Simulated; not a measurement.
# Sr2LiBiS: a trial structure relaxed, part 2 of 2

The task: take a trial cell of Sr2LiBiS to zero force and stress.

DFT PBE, scalar-relativistic, plane waves, PAW. Earlier steps stand in the parts before.

### 4 Full relaxation

The end of the coarse run is made exact in the group found at a tolerance of 0.06 Å and reduced to its primitive cell.

Input file input.yaml:

```yaml
crystal:
  lattice:
    - [6.3983071452, 0.0, 0.0]
    - [0.0, 6.3983071452, 0.0]
    - [0.0, 0.0, 5.5514942456]
  atoms:
    - { symbol: Li, position: [0.0, 0.0, 0.0] }
    - { symbol: Sr, position: [0.5, 0.0, 0.5] }
    - { symbol: Sr, position: [0.0, 0.5, 0.5] }
    - { symbol: Bi, position: [0.5, 0.5, 0.5] }
    - { symbol: S, position: [0.5, 0.5, 0.0] }
basis:
  ecutwfc: 420
kpoints:
  mp_grid: { grid: [6, 6, 8] }
hamiltonian:
  xc: pbe
scf:
  occupations: { method: gaussian, width: 0.1 }
output:
  forces: true
  stress: true
  eigenvalues: true
relax:
  adjacent_minimum: "off"
  f_tol: 0.01
  max_steps: 80
  cell: { stress_tol: 0.05 }
```

Launch:

```bash
> dft run input.yaml --threads 1 --pin off --max-ram 2048MiB --backend cpu --events-out ev --progress --plain --runs-dir out
```

Output, cut to the lines that bear on the results:

```text
Warning: RAYON_NUM_THREADS=1 ignored (pool sized by the plan → 1); use --threads N
[...]
Pseudopotentials: kind: paw
Pseudopotential: Li, paw, valence charge 3, recommended cutoff 420 eV (normal), Li.paw
Pseudopotential: Sr, paw, valence charge 10, recommended cutoff 420 eV (normal), Sr.paw
Pseudopotential: Bi, paw, valence charge 15, recommended cutoff 420 eV (normal), Bi.paw
Pseudopotential: S, paw, valence charge 6, recommended cutoff 420 eV (normal), S.paw
Functional definition: PBE
[...]
Crystal: 5 atoms, lattice volume = 227.269 Å³
Basis set: ecut = 420 eV, 4439 PW (Γ), exchange–correlation on 90×90×80 points (8 copies of the dense FFT grid, shifted against one another)
Bands: 27, of which v1, the nominal top of the filled ones, is band 22 counted from 1 (21 counted from 0)
Symmetry: 16 space group operations
Space group: P4/mmm (ITA 123), of the structure as read, at distance tolerance 6.1e-5 Å
[...]
--- Stress (GPa, compression-positive) ---
       -0.039112      -0.000000       0.000000
       -0.000000      -0.039112      -0.000000
        0.000000      -0.000000       0.001559
  P = ⅓ Tr σ = -0.0256 GPa (-0.256 kbar)
--- Band table (eV; the first three rows and the last of 50) ---
[... band rows left out ...]
[...]
--- Relaxed structure (2 steps of the walk, 2 accepted, 1 SCFs on fresh bases) ---
  F+E_penalty+E_count = -20592.31391121 eV   max|allowed force component| = 8.120e-28 eV/Å   (the final SCF, on the basis selected at the relaxed cell)
  cell:  # Å, volume = 226.7653 Å³
    - [6.389268001904415, -1.0096299381154907e-34, 0.0]
    - [-1.0096299381154907e-34, 6.389268001904415, 0.0]
    - [0.0, 0.0, 5.55487625306443]
  atoms:
    - { symbol: Li, position: [1.6461275059714985e-37, -4.4092701052808e-38, 0.0] }
    - { symbol: Sr, position: [0.5, 1.322781031584265e-37, 0.5000000000000001] }
    - { symbol: Sr, position: [3.4098355480838424e-37, 0.5, 0.5000000000000001] }
    - { symbol: Bi, position: [0.5, 0.5, 0.5000000000000001] }
    - { symbol: S, position: [0.5, 0.5, 0.0] }
```

Run time: 64 s. Hardware: 1 thread of Arm Neoverse V1, shared host; peak memory 0.58 GiB.

Relaxation path:

| step | E - E(step 1) (eV/cell) | largest force component (eV/Å) | pressure (GPa) | volume (Å³) |
| --- | --- | --- | --- | --- |
| 1 | 0.0000 | 0.0000 | -0.07 | 227.27 |
| 2 | -0.0004 | 0.0000 | -0.03 | 226.77 |
| 3 | -0.0003 | 0.0000 | -0.03 | 226.77 |

Step 1 is the start. Step 3 repeats the geometry before it on a plane-wave basis chosen anew for that cell, so its energy need not be comparable with the rows above.

|  | before | after | change |
| --- | --- | --- | --- |
| a (Å) | 6.398 | 6.389 | -0.1 % |
| b (Å) | 6.398 | 6.389 | -0.1 % |
| c (Å) | 5.551 | 5.555 | +0.1 % |
| volume (Å³/atom) | 45.45 | 45.35 | -0.2 % |
| shortest distance (Å) | 2.776 | 2.777 | +0.1 % |
| space group (0.01 Å) | P4/mmm | P4/mmm | same |

The run keeps the 16 symmetry operations of the start, so it could not have lowered the symmetry.

### 5 Variant: dispersion d4

Input file input.yaml:

```yaml
crystal:
  lattice:
    - [6.3892680019, 0.0, 0.0]
    - [0.0, 6.3892680019, 0.0]
    - [0.0, 0.0, 5.5548762531]
  atoms:
    - { symbol: Li, position: [0.0, 0.0, 0.0] }
    - { symbol: Sr, position: [0.5, 0.0, 0.5] }
    - { symbol: Sr, position: [0.0, 0.5, 0.5] }
    - { symbol: Bi, position: [0.5, 0.5, 0.5] }
    - { symbol: S, position: [0.5, 0.5, 0.0] }
basis:
  ecutwfc: 420
kpoints:
  mp_grid: { grid: [6, 6, 8] }
hamiltonian:
  xc: pbe
  dispersion: d4
scf:
  occupations: { method: gaussian, width: 0.1 }
output:
  forces: true
  eigenvalues: true
  stress: true
```

Launch:

```bash
> dft run input.yaml --threads 1 --pin off --max-ram 2048MiB --backend cpu --events-out ev --progress --plain --runs-dir out
```

Output, cut to the lines that bear on the results:

```text
Warning: RAYON_NUM_THREADS=1 ignored (pool sized by the plan → 1); use --threads N
[...]
[... 6 set-up lines as earlier in the session ...]
[...]
Crystal: 5 atoms, lattice volume = 226.765 Å³
Basis set: ecut = 420 eV, 4431 PW (Γ), exchange–correlation on 90×90×80 points (8 copies of the dense FFT grid, shifted against one another)
Bands: 27, of which v1, the nominal top of the filled ones, is band 22 counted from 1 (21 counted from 0)
[... 2 set-up lines as earlier in the session ...]
[...]
SCF iter   9: F=-20593.081339 eV  HF=-20593.081339 eV  |F-HF|=5.60e-9  |Δ(HF+E_count)|=   1.16e-8  Δρ=2.17e-6  dr2=2.93e-8  ethr=2.27e-10  ⟨swp⟩=10.0  Hψ=7035  notcnv=0
[...]
SCF converged after 9 iterations
Free energy (F): -20593.081339 eV
[...]
E sigma→0 (E₀):  -20593.075536 eV
Entropy (-TS):   -0.011605 eV (-2.321 meV/atom)
Fermi energy:    3.973331 eV
[...]
--- Forces (eV/Å), atoms counted from 1 ---
  atom   1  Li    -0.00000000    -0.00000000     0.00000000
  atom   2  Sr    -0.00000000     0.00000000     0.00000000
  atom   3  Sr     0.00000000     0.00000000     0.00000000
  atom   4  Bi    -0.00000000     0.00000000     0.00000000
  atom   5  S      0.00000000     0.00000000     0.00000000
[...]
--- Stress (GPa, compression-positive) ---
       -0.487262       0.000000       0.000000
        0.000000      -0.487262       0.000000
        0.000000       0.000000      -0.536754
  P = ⅓ Tr σ = -0.5038 GPa (-5.038 kbar)
--- Band table (eV; the first three rows and the last of 50) ---
[... band rows left out ...]
[...]
```

Wall time 20 s (1 thread of Arm Neoverse V1, shared host); peak memory 0.56 GiB.

```csv
run,ending,energy change,pressure (GPa),gap (eV),force (eV/Å),cycles,time
step 4,converged,0,0.0,0.00,0.00,-,64 s
variant,converged,-153.5 meV/atom (offset of the dispersion model),-0.5,0.00,0.00,9,20 s
```

Changing the dispersion term moves the energy by -153.5 meV/atom, and the pressure goes from 0.0 to -0.5 GPa. The dispersion term adds attraction between atoms and pulls the pressure down.

### 6 Summary of results

What follows sums up all 2 parts. Changes of volume or cell count from the first structure of part 1.

```
                              quantity                                                                      value
symmetry at the end (tolerance 0.05 Å)                                               space group P4/mmm (No. 123)
                     conventional cell  a = 6.389 Å, b = 6.389 Å, c = 5.555 Å, α = 90.00°, β = 90.00°, γ = 90.00°
                                volume                                                              45.35 Å³/atom
              energy over the elements                                                              -0.11 eV/atom
                       gap on the mesh                                                               none (metal)
```

What this shows: The space group P4/mmm (No. 123) is kept, and the volume per atom grows by 95.9 % from the first guess. A negative formation energy is needed for stability but isn't enough; other structures and compounds were not set against it here. No finished test with a distortion of lower symmetry is shown, so the end may be a saddle point. Spin-orbit coupling is left out for Bi.
